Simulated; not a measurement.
**CH2ClF3Si: a spread of methods and bases**

How do the results and run time of CH2ClF3Si respond when the settings are drawn wide?

Program: an electronic-structure code, Gaussian basis. Level of theory: the settings change from run to run. These are calculated values, not measurements.

**1. The geometry**

The structure was relaxed beforehand with PBE0-D4 in a triple-zeta def2 set.

SMILES `FC(F)(F)[SiH2]Cl`, 8 atoms, charge 0, spin multiplicity 1.

Atoms are counted from 1 here; the program's logs count them from 0.

Bond lengths: F1–C2 1.341 Å, C2–F3 1.348 Å, C2–F4 1.341 Å, C2–Si5 1.931 Å, Si5–Cl6 2.036 Å, Si5–H7 1.477 Å, Si5–H8 1.477 Å. Angles: F1–C2–F3 107.1°, F1–C2–F4 107.3°, F1–C2–Si5 112.7°, F3–C2–F4 107.1°, F3–C2–Si5 109.7°, F4–C2–Si5 112.6°, C2–Si5–Cl6 108.2°, C2–Si5–H7 107.5°, C2–Si5–H8 107.6°, Cl6–Si5–H7 110.3°, Cl6–Si5–H8 110.3°, H7–Si5–H8 112.8°.

**2. BHLYP/6-31++G****

Options: high accuracy.

The input, in.yaml:

```yaml
crystal:
  periodic: [false, false, false]
  atoms:
    - {symbol: F, position_ang: [0.315114, -0.674377, 1.763414]}
    - {symbol: C, position_ang: [0.665812, -0.539888, 0.476427]}
    - {symbol: F, position_ang: [0.820825, -1.781385, -0.024818]}
    - {symbol: F, position_ang: [1.870118, 0.049297, 0.451410]}
    - {symbol: Si, position_ang: [-0.652049, 0.420200, -0.558894]}
    - {symbol: Cl, position_ang: [-0.852253, 2.283019, 0.238071]}
    - {symbol: H, position_ang: [-0.149702, 0.506772, -1.945112]}
    - {symbol: H, position_ang: [-1.925564, -0.320836, -0.456297]}
basis:
  gaussian: {orbitals: "6-31++G**"}
hamiltonian: {xc: {name: BHLYP}}
accuracy: high
output: {forces: true}
```

Launch:

```bash
> dft run in.yaml --threads 4 --pin off --events-out ev --progress --plain --max-ram 10444MiB
```

Log, shortened:

```text
Functional definition: BHLYP
  name "BHLYP"
  cite "Becke, J. Chem. Phys. 98, 1372 (1993) doi:10.1063/1.464304"
  cite "Becke, Phys. Rev. A 38, 3098 (1988) doi:10.1103/PhysRevA.38.3098"
  cite "Lee, Yang & Parr, Phys. Rev. B 37, 785 (1988) doi:10.1103/PhysRevB.37.785"
[...]
2770 factors; integrals over basis functions are off by at most 4.0e-9 eV
[...]
mean field -29617.63515080 eV, -1088.4280162378 hartree, gradient 1.4e-8 eV, S^2 0.000000; 0 other end points of the search recorded, 0 dependent functions left out
[...]
reference -29617.63518295 eV, -1088.4280174193 hartree; 33, 33 occupied and 101, 101 virtual orbitals, 2770 factors
Total energy: -29617.63518295 eV, -1088.4280174193 hartree
Atom 0 at     0.315114    -0.674377     1.763414 Å, force     0.079808    -0.025145    -0.116809 eV/Å
Atom 1 at     0.665812    -0.539888     0.476427 Å, force    -0.070454     0.046247    -0.066972 eV/Å
Atom 2 at     0.820825    -1.781385    -0.024818 Å, force     0.020150     0.130799     0.097133 eV/Å
Atom 3 at     1.870118     0.049297     0.451410 Å, force    -0.096393    -0.108192     0.031238 eV/Å
Atom 4 at    -0.652049     0.420200    -0.558894 Å, force    -0.085345    -0.308491    -0.274096 eV/Å
Atom 5 at    -0.852253     2.283019     0.238071 Å, force    -0.016552     0.161550     0.070124 eV/Å
Atom 6 at    -0.149702     0.506772    -1.945112 Å, force    -0.061931    -0.015811     0.251059 eV/Å
Atom 7 at    -1.925564    -0.320836    -0.456297 Å, force     0.230718     0.119043     0.008323 eV/Å
Dipole moment:    -0.305095    -0.002965    -0.363817 e Å
```

Wall time 13 s (4 threads of Arm Neoverse N1, shared host); peak memory 0.66 GiB.

Largest force 0.421 eV/Å, dipole 2.28 D.

**3. rPW86-PBE/6-31G***

Set apart from the defaults: charge +1, multiplicity 2, finite nuclei.

in.yaml: that of step 2 with these lines changed.

```diff
@@ -12,5 +12,6 @@
 basis:
-  gaussian: {orbitals: "6-31++G**"}
-hamiltonian: {xc: {name: BHLYP}}
-accuracy: high
+  gaussian: {orbitals: "6-31G*", nuclear_model: gaussian}
+total_charge: 1
+magnetization: {spin_polarized: true, initial_magnetization: 1}
+hamiltonian: {xc: {name: rPW86-PBE}}
 output: {forces: true}
```

The command is unchanged.

Log, shortened:

```text
Functional definition: rPW86-PBE
  name "rPW86-PBE"
  cite "Murray, Lee & Langreth, J. Chem. Theory Comput. 5, 2754 (2009) doi:10.1021/ct900365q"
  cite "Perdew, Burke & Ernzerhof, Phys. Rev. Lett. 77, 3865 (1996) doi:10.1103/PhysRevLett.77.3865"
  parent pbe
[...]
1064 factors; their error is unknown
[...]
mean field -29642.86700190 eV, -1089.3552696630 hartree, gradient 1.0e-5 eV, S^2 0.751471; 6 other end points of the search recorded, 0 dependent functions left out
[...]
reference -29642.86708321 eV, -1089.3552726511 hartree; 33, 32 occupied and 69, 70 virtual orbitals, 1064 factors
Total energy: -29642.86708321 eV, -1089.3552726511 hartree
Atom 0 at     0.315114    -0.674377     1.763414 Å, force    -0.992826     0.490373     0.146375 eV/Å
Atom 1 at     0.665812    -0.539888     0.476427 Å, force     3.060142    -2.278523     2.364231 eV/Å
Atom 2 at     0.820825    -1.781385    -0.024818 Å, force    -0.766344     0.077436    -0.864684 eV/Å
Atom 3 at     1.870118     0.049297     0.451410 Å, force    -0.075217     0.916890    -0.628387 eV/Å
Atom 4 at    -0.652049     0.420200    -0.558894 Å, force    -1.619779     0.466391    -1.668666 eV/Å
Atom 5 at    -0.852253     2.283019     0.238071 Å, force     0.059102     0.493128     0.343994 eV/Å
Atom 6 at    -0.149702     0.506772    -1.945112 Å, force     0.420918     0.035850    -0.060094 eV/Å
Atom 7 at    -1.925564    -0.320836    -0.456297 Å, force    -0.085997    -0.201546     0.367231 eV/Å
Dipole moment:    -0.421094     0.143664    -0.420714 e Å
```

It took 14 s on 4 threads of Arm Neoverse N1, shared host; peak memory 0.29 GiB.

Largest force 4.488 eV/Å, ⟨S²⟩ 0.751.

**4. PBE0/ANO-RCC-VTZP**

This run has atoms shaken by 0.03 Å, finite nuclei.

The input, in.yaml:

```yaml
crystal:
  periodic: [false, false, false]
  atoms:
    - {symbol: F, position_ang: [0.301075, -0.708830, 1.789259]}
    - {symbol: C, position_ang: [0.657595, -0.598544, 0.469956]}
    - {symbol: F, position_ang: [0.804750, -1.784829, 0.027180]}
    - {symbol: F, position_ang: [1.894726, 0.020361, 0.435438]}
    - {symbol: Si, position_ang: [-0.658022, 0.487605, -0.572319]}
    - {symbol: Cl, position_ang: [-0.839610, 2.333225, 0.239028]}
    - {symbol: H, position_ang: [-0.147573, 0.482650, -1.977108]}
    - {symbol: H, position_ang: [-1.942905, -0.322368, -0.406184]}
basis:
  gaussian: {orbitals: ANO-RCC-VTZP, nuclear_model: gaussian}
hamiltonian: {xc: {name: PBE0}}
```

Launched as before.

Log:

```text
Functional definition: PBE0
  name "PBE0"
  cite "Adamo & Barone, J. Chem. Phys. 110, 6158 (1999) doi:10.1063/1.478522"
  cite "Perdew, Burke & Ernzerhof, Phys. Rev. Lett. 77, 3865 (1996) doi:10.1103/PhysRevLett.77.3865"
  parent pbe
  parameter a = 0.25
  parameter kappa = 0.804
  parameter beta = 0.06672455060314922
  exchange = (1 - a)*pbe_x(kappa = kappa, mu = beta*pi^2/3) + a*exact_x
  correlation = pbe_c(beta = beta)
1709 factors; their error is unknown
mean field evaluation 1: about -29671.4651 eV, gradient 3.7e1 eV
mean field evaluation 2: about -29670.2002 eV, gradient 4.9e1 eV
mean field evaluation 4: about -29673.2140 eV, gradient 1.6e0 eV
mean field evaluation 8: about -29673.2198 eV, gradient 2.6e-2 eV
mean field evaluation 16: about -29673.3804 eV, gradient 5.2e-5 eV
mean field -29673.38044176 eV, -1090.4766178952 hartree, gradient 5.2e-5 eV, S^2 0.000000; 0 other end points of the search recorded, 0 dependent functions left out
reference -29673.38048914 eV, -1090.4766196364 hartree; 33, 33 occupied and 183, 183 virtual orbitals, 1709 factors
Total energy: -29673.38048914 eV, -1090.4766196364 hartree
Relativity: scalar
```

Run time: 8 s. Hardware: 4 threads of Arm Neoverse N1, shared host; peak memory 0.59 GiB.

**5. r2SCAN0/x2c-TZVPPall**

Set apart from the defaults: D4 dispersion.

The input, in.yaml:

```yaml
crystal:
  periodic: [false, false, false]
  atoms:
    - {symbol: F, position_ang: [0.315114, -0.674377, 1.763414]}
    - {symbol: C, position_ang: [0.665812, -0.539888, 0.476427]}
    - {symbol: F, position_ang: [0.820825, -1.781385, -0.024818]}
    - {symbol: F, position_ang: [1.870118, 0.049297, 0.451410]}
    - {symbol: Si, position_ang: [-0.652049, 0.420200, -0.558894]}
    - {symbol: Cl, position_ang: [-0.852253, 2.283019, 0.238071]}
    - {symbol: H, position_ang: [-0.149702, 0.506772, -1.945112]}
    - {symbol: H, position_ang: [-1.925564, -0.320836, -0.456297]}
basis:
  gaussian: {orbitals: x2c-TZVPPall}
hamiltonian: {xc: {name: r2SCAN0}, dispersion: d4}
```

Same command.

Log, shortened:

```text
Functional definition: r2SCAN0
  name "r2SCAN0"
  cite "Bursch, Neugebauer, Ehlert & Grimme, J. Chem. Phys. 156, 134105 (2022) doi:10.1063/5.0086040"
  cite "Furness, Kaplan, Ning, Perdew & Sun, J. Phys. Chem. Lett. 11, 8208 (2020) doi:10.1021/acs.jpclett.0c02405"
  cite "Furness, Kaplan, Ning, Perdew & Sun, J. Phys. Chem. Lett. 11, 9248 (2020) doi:10.1021/acs.jpclett.0c03077"
  parent r2scan
[...]
1372 factors; their error is unknown
[...]
mean field -29682.29188508 eV, -1090.8041073967 hartree, gradient 3.1e-5 eV, S^2 0.000000; 0 other end points of the search recorded, 0 dependent functions left out
reference -29682.29189215 eV, -1090.8041076564 hartree; 33, 33 occupied and 203, 203 virtual orbitals, 1372 factors
Total energy: -29682.34553600 eV, -1090.8060790317 hartree
Relativity: scalar
```

Wall time 8.5 s (4 threads of Arm Neoverse N1, shared host); peak memory 0.51 GiB.

**6. BLYP/cc-pVDZ**

This run has coordinates scaled by 0.96, high accuracy.

The input, in.yaml:

```yaml
crystal:
  periodic: [false, false, false]
  atoms:
    - {symbol: F, position_ang: [0.302509, -0.647402, 1.692878]}
    - {symbol: C, position_ang: [0.639180, -0.518293, 0.457370]}
    - {symbol: F, position_ang: [0.787992, -1.710130, -0.023826]}
    - {symbol: F, position_ang: [1.795313, 0.047325, 0.433353]}
    - {symbol: Si, position_ang: [-0.625967, 0.403392, -0.536539]}
    - {symbol: Cl, position_ang: [-0.818163, 2.191698, 0.228548]}
    - {symbol: H, position_ang: [-0.143714, 0.486501, -1.867308]}
    - {symbol: H, position_ang: [-1.848542, -0.308003, -0.438045]}
basis:
  gaussian: {orbitals: cc-pVDZ}
hamiltonian: {xc: {name: BLYP}}
accuracy: high
output: {forces: true}
```

The command is unchanged.

Log, shortened:

```text
Functional definition: BLYP
  name "BLYP"
  cite "Becke, Phys. Rev. A 38, 3098 (1988) doi:10.1103/PhysRevA.38.3098"
  cite "Lee, Yang & Parr, Phys. Rev. B 37, 785 (1988) doi:10.1103/PhysRevB.37.785"
[...]
2334 factors; integrals over basis functions are off by at most 3.8e-9 eV
[...]
mean field -29619.53564125 eV, -1088.4978579738 hartree, gradient 1.4e-8 eV, S^2 0.000000; 0 other end points of the search recorded, 0 dependent functions left out
[...]
reference -29619.53569000 eV, -1088.4978597651 hartree; 33, 33 occupied and 69, 69 virtual orbitals, 2334 factors
Total energy: -29619.53569000 eV, -1088.4978597651 hartree
Atom 0 at     0.302509    -0.647402     1.692878 Å, force    -1.496748    -0.347752     4.619751 eV/Å
Atom 1 at     0.639180    -0.518293     0.457370 Å, force    -1.663819     1.187944    -1.325306 eV/Å
Atom 2 at     0.787992    -1.710130    -0.023826 Å, force     0.370480    -4.347675    -1.958763 eV/Å
Atom 3 at     1.795313     0.047325     0.433353 Å, force     4.260366     2.330230    -0.240088 eV/Å
Atom 4 at    -0.625967     0.403392    -0.536539 Å, force    -0.080750    -1.326779    -0.831482 eV/Å
Atom 5 at    -0.818163     2.191698     0.228548 Å, force    -0.435256     3.252086     1.289058 eV/Å
Atom 6 at    -0.143714     0.486501    -1.867308 Å, force     0.494054     0.079220    -1.592215 eV/Å
Atom 7 at    -1.848542    -0.308003    -0.438045 Å, force    -1.448327    -0.827273     0.039045 eV/Å
Dipole moment:    -0.149243    -0.015095    -0.185271 e Å
```

It took 6.5 s on 4 threads of Arm Neoverse N1, shared host; peak memory 0.29 GiB.

Largest force 4.869 eV/Å, dipole 1.15 D.

**7. MP2/6-31++G****

This run has charge +1, multiplicity 2, atoms shaken by 0.03 Å, a point charge of 0.50 e beside it.

The input, in.yaml:

```yaml
crystal:
  periodic: [false, false, false]
  atoms:
    - {symbol: F, position_ang: [0.256703, -0.727710, 1.769197]}
    - {symbol: C, position_ang: [0.683022, -0.548338, 0.476204]}
    - {symbol: F, position_ang: [0.823755, -1.777314, 0.043551]}
    - {symbol: F, position_ang: [1.913373, 0.078056, 0.434721]}
    - {symbol: Si, position_ang: [-0.627612, 0.391347, -0.579066]}
    - {symbol: Cl, position_ang: [-0.836870, 2.350327, 0.176161]}
    - {symbol: H, position_ang: [-0.215842, 0.480785, -1.948601]}
    - {symbol: H, position_ang: [-1.900201, -0.328584, -0.463764]}
basis:
  gaussian: {orbitals: "6-31++G**", point_charges: [{charge: 0.50, position_ang: [5.509, -0.203, 0.049]}]}
total_charge: 1
magnetization: {spin_polarized: true, initial_magnetization: 1}
hamiltonian: {xc: {name: HF}}
correlation: {method: mp2}
```

The command is unchanged.

Log, shortened:

```text
Functional definition: HF
  name "HF"
  cite "Fock, Z. Phys. 61, 126 (1930) doi:10.1007/BF01340294"
  parent pbe
[...]
1119 factors; integrals over basis functions are off by at most 1.4e-3 eV
[...]
mean field -29533.88263059 eV, -1085.3501678895 hartree, gradient 2.4e-6 eV, S^2 0.758191; 6 other end points of the search recorded, 0 dependent functions left out
14 core orbitals not correlated: weight in the atoms' cores, before any rotation towards them, 1.000 or more for the frozen orbitals, at most 0.000 for the correlated occupied ones
reference -29533.88263059 eV, -1085.3501678895 hartree; 19, 18 occupied and 101, 102 virtual orbitals, 1119 factors
second order -23.13016852 eV of doubles, -0.00000000 eV of singles
Total energy: -29557.01279911 eV, -1086.2001859045 hartree
```

It took 13 s on 4 threads of Arm Neoverse N1, shared host; peak memory 0.4 GiB.

⟨S²⟩ 0.758.

**8. r2SCAN0/def2-TZVP**

Set apart from the defaults: D3(BJ) with three-body dispersion, relativity set to scalar, high accuracy.

The input, in.yaml:

```yaml
crystal:
  periodic: [false, false, false]
  atoms:
    - {symbol: F, position_ang: [0.315114, -0.674377, 1.763414]}
    - {symbol: C, position_ang: [0.665812, -0.539888, 0.476427]}
    - {symbol: F, position_ang: [0.820825, -1.781385, -0.024818]}
    - {symbol: F, position_ang: [1.870118, 0.049297, 0.451410]}
    - {symbol: Si, position_ang: [-0.652049, 0.420200, -0.558894]}
    - {symbol: Cl, position_ang: [-0.852253, 2.283019, 0.238071]}
    - {symbol: H, position_ang: [-0.149702, 0.506772, -1.945112]}
    - {symbol: H, position_ang: [-1.925564, -0.320836, -0.456297]}
basis:
  gaussian: {orbitals: def2-TZVP}
hamiltonian: {xc: {name: r2SCAN0}, dispersion: d3bjatm, pseudopotentials: {relativity: scalar}}
accuracy: high
output: {forces: true}
```

Same command.

Log, shortened:

```text
Functional definition: r2SCAN0
  name "r2SCAN0"
  cite "Bursch, Neugebauer, Ehlert & Grimme, J. Chem. Phys. 156, 134105 (2022) doi:10.1063/5.0086040"
  cite "Furness, Kaplan, Ning, Perdew & Sun, J. Phys. Chem. Lett. 11, 8208 (2020) doi:10.1021/acs.jpclett.0c02405"
  cite "Furness, Kaplan, Ning, Perdew & Sun, J. Phys. Chem. Lett. 11, 9248 (2020) doi:10.1021/acs.jpclett.0c03077"
  parent r2scan
[...]
3667 factors; integrals over basis functions are off by at most 2.5e-8 eV
[...]
mean field -29675.69820920 eV, -1090.5617942772 hartree, gradient 4.9e-8 eV, S^2 0.000000; 0 other end points of the search recorded, 0 dependent functions left out
[...]
reference -29675.69820977 eV, -1090.5617942984 hartree; 33, 33 occupied and 177, 177 virtual orbitals, 3667 factors
Total energy: -29675.75379028 eV, -1090.5638368444 hartree
Relativity: scalar
Atom 0 at     0.315114    -0.674377     1.763414 Å, force     0.108206     0.007906    -0.266967 eV/Å
Atom 1 at     0.665812    -0.539888     0.476427 Å, force     0.017045    -0.010148     0.006677 eV/Å
Atom 2 at     0.820825    -1.781385    -0.024818 Å, force    -0.003146     0.255500     0.138167 eV/Å
Atom 3 at     1.870118     0.049297     0.451410 Å, force    -0.244217    -0.156971     0.030170 eV/Å
Atom 4 at    -0.652049     0.420200    -0.558894 Å, force    -0.002405     0.008470     0.001141 eV/Å
Atom 5 at    -0.852253     2.283019     0.238071 Å, force     0.029219    -0.163479    -0.056144 eV/Å
Atom 6 at    -0.149702     0.506772    -1.945112 Å, force    -0.046352    -0.013784     0.151086 eV/Å
Atom 7 at    -1.925564    -0.320836    -0.456297 Å, force     0.141651     0.072506    -0.004130 eV/Å
Dipole moment:    -0.268474     0.041809    -0.295431 e Å
```

It took 35 s on 4 threads of Arm Neoverse N1, shared host; peak memory 1.3 GiB.

Largest force 0.292 eV/Å, dipole 1.93 D.

**9. B3LYP/aug-cc-pVTZ**

This run has atoms shaken by 0.08 Å, a grid of angular degree 23, D4 dispersion.

The input, in.yaml:

```yaml
crystal:
  periodic: [false, false, false]
  atoms:
    - {symbol: F, position_ang: [0.388771, -0.790861, 1.914146]}
    - {symbol: C, position_ang: [0.614123, -0.502940, 0.549390]}
    - {symbol: F, position_ang: [0.862290, -1.657487, 0.094586]}
    - {symbol: F, position_ang: [1.918030, 0.107161, 0.366491]}
    - {symbol: Si, position_ang: [-0.738830, 0.457780, -0.535538]}
    - {symbol: Cl, position_ang: [-0.862618, 2.246706, 0.267019]}
    - {symbol: H, position_ang: [-0.179018, 0.477517, -1.985856]}
    - {symbol: H, position_ang: [-1.927661, -0.410985, -0.532784]}
basis:
  gaussian: {orbitals: aug-cc-pVTZ, final_grid: {core_spheres: 8, valence_spheres: 7, degree: 23}}
hamiltonian: {xc: {name: B3LYP}, dispersion: d4}
```

Same command.

Log, shortened:

```text
Functional definition: B3LYP
  name "B3LYP"
  cite "Stephens, Devlin, Chabalowski & Frisch, J. Phys. Chem. 98, 11623 (1994) doi:10.1021/j100096a001"
  cite "Becke, Phys. Rev. A 38, 3098 (1988) doi:10.1103/PhysRevA.38.3098"
  cite "Lee, Yang & Parr, Phys. Rev. B 37, 785 (1988) doi:10.1103/PhysRevB.37.785"
  cite "Vosko, Wilk & Nusair, Can. J. Phys. 58, 1200 (1980) doi:10.1139/p80-159"
[...]
1651 factors; their error is unknown
[...]
mean field -29626.53457855 eV, -1088.7550641753 hartree, gradient 7.5e-5 eV, S^2 0.000000; 0 other end points of the search recorded, 0 dependent functions left out
reference -29626.53488788 eV, -1088.7550755430 hartree; 33, 33 occupied and 297, 297 virtual orbitals, 1651 factors
Total energy: -29626.83828510 eV, -1088.7662251850 hartree
```

It took 7.5 s on 4 threads of Arm Neoverse N1, shared host; peak memory 0.91 GiB.

**10. CAM-B3LYP/def2-TZVPP**

Set apart from the defaults: D4 dispersion, high accuracy.

The input, in.yaml:

```yaml
crystal:
  periodic: [false, false, false]
  atoms:
    - {symbol: F, position_ang: [0.315114, -0.674377, 1.763414]}
    - {symbol: C, position_ang: [0.665812, -0.539888, 0.476427]}
    - {symbol: F, position_ang: [0.820825, -1.781385, -0.024818]}
    - {symbol: F, position_ang: [1.870118, 0.049297, 0.451410]}
    - {symbol: Si, position_ang: [-0.652049, 0.420200, -0.558894]}
    - {symbol: Cl, position_ang: [-0.852253, 2.283019, 0.238071]}
    - {symbol: H, position_ang: [-0.149702, 0.506772, -1.945112]}
    - {symbol: H, position_ang: [-1.925564, -0.320836, -0.456297]}
basis:
  gaussian: {orbitals: def2-TZVPP}
hamiltonian: {xc: {name: CAM-B3LYP}, dispersion: d4}
accuracy: high
output: {forces: true}
```

The command is unchanged.

Log, shortened:

```text
Functional definition: CAM-B3LYP
  name "CAM-B3LYP"
  cite "Yanai, Tew & Handy, Chem. Phys. Lett. 393, 51 (2004) doi:10.1016/j.cplett.2004.06.011"
  cite "Iikura, Tsuneda, Yanai & Hirao, J. Chem. Phys. 115, 3540 (2001) doi:10.1063/1.1383587"
  cite "Becke, Phys. Rev. A 38, 3098 (1988) doi:10.1103/PhysRevA.38.3098"
  cite "Lee, Yang & Parr, Phys. Rev. B 37, 785 (1988) doi:10.1103/PhysRevB.37.785"
  cite "Vosko, Wilk & Nusair, Can. J. Phys. 58, 1200 (1980) doi:10.1139/p80-159"
[...]
  # Exact exchange under (alpha + beta erf(omega r))/r, Becke's under what is left of 1/r.
[...]
3996 factors; integrals over basis functions are off by at most 6.3e-8 eV
523 factors; integrals over basis functions are off by at most 1.9e-9 eV
[...]
mean field -29624.82602413 eV, -1088.6922759583 hartree, gradient 7.9e-8 eV, S^2 0.000000; 0 other end points of the search recorded, 0 dependent functions left out
[...]
reference -29624.82604349 eV, -1088.6922766699 hartree; 33, 33 occupied and 203, 203 virtual orbitals, 3996 factors
Total energy: -29624.98784390 eV, -1088.6982227253 hartree
Atom 0 at     0.315114    -0.674377     1.763414 Å, force    -0.011519    -0.022487     0.104930 eV/Å
Atom 1 at     0.665812    -0.539888     0.476427 Å, force    -0.194527     0.144101    -0.159087 eV/Å
Atom 2 at     0.820825    -1.781385    -0.024818 Å, force     0.029144    -0.096845    -0.017911 eV/Å
Atom 3 at     1.870118     0.049297     0.451410 Å, force     0.100182     0.028548     0.010338 eV/Å
Atom 4 at    -0.652049     0.420200    -0.558894 Å, force    -0.028377    -0.110044    -0.095838 eV/Å
Atom 5 at    -0.852253     2.283019     0.238071 Å, force     0.005893    -0.001775     0.006028 eV/Å
Atom 6 at    -0.149702     0.506772    -1.945112 Å, force    -0.049019    -0.016007     0.157195 eV/Å
Atom 7 at    -1.925564    -0.320836    -0.456297 Å, force     0.148223     0.074508    -0.005655 eV/Å
Dipole moment:    -0.277204     0.045389    -0.303821 e Å
```

Run time: 31 s. Hardware: 4 threads of Arm Neoverse N1, shared host; peak memory 1.8 GiB.

Largest force 0.290 eV/Å, dipole 1.99 D.

**11. All runs side by side**

```tsv
level	charge	multiplicity	geometry	functions	energy (eV)	time
BHLYP/6-31++G**	0	1	relaxed	134	-29617.635	13 s
rPW86-PBE/6-31G*	1	2	relaxed	102	-29642.867	14 s
PBE0/ANO-RCC-VTZP	0	1	shaken	216	-29673.380	8 s
r2SCAN0/x2c-TZVPPall	0	1	relaxed	236	-29682.346	8.5 s
BLYP/cc-pVDZ	0	1	scaled	102	-29619.536	6.5 s
MP2/6-31++G**	1	2	shaken, point charge	134	-29557.013	13 s
r2SCAN0/def2-TZVP	0	1	relaxed	210	-29675.754	35 s
B3LYP/aug-cc-pVTZ	0	1	shaken	330	-29626.838	7.5 s
CAM-B3LYP/def2-TZVPP	0	1	relaxed	236	-29624.988	31 s
```

**12. Summary of results**

| quantity | value |
| --- | --- |
| runs | 9 |
| quickest | BLYP/cc-pVDZ, 6.5 s |
| slowest | r2SCAN0/def2-TZVP, 35 s |
| spread of total energies, same state and geometry | 64.7 eV |
| dipole, same state and geometry | 1.93 to 2.28 D |

What this shows: Run time spans a factor of 5, from BLYP/cc-pVDZ to r2SCAN0/def2-TZVP. The jobs differ in tasks and options as well as level. The totals spread over 65 eV; they can't be compared across methods or bases. Some of these runs are scalar-relativistic and others not, which shifts the totals of all-electron atoms past neon by eV; core potentials, where a basis has them, take the core out of the total altogether. At the PBE0-D4/def2-TZVP geometry and in the same state, runs without warnings or point charges leave forces up to 0.42 eV/Å (BHLYP/6-31++G**), against 4.9 eV/Å where the atoms were moved. At that geometry and state the dipole changes by 18 % between the lowest and highest value.
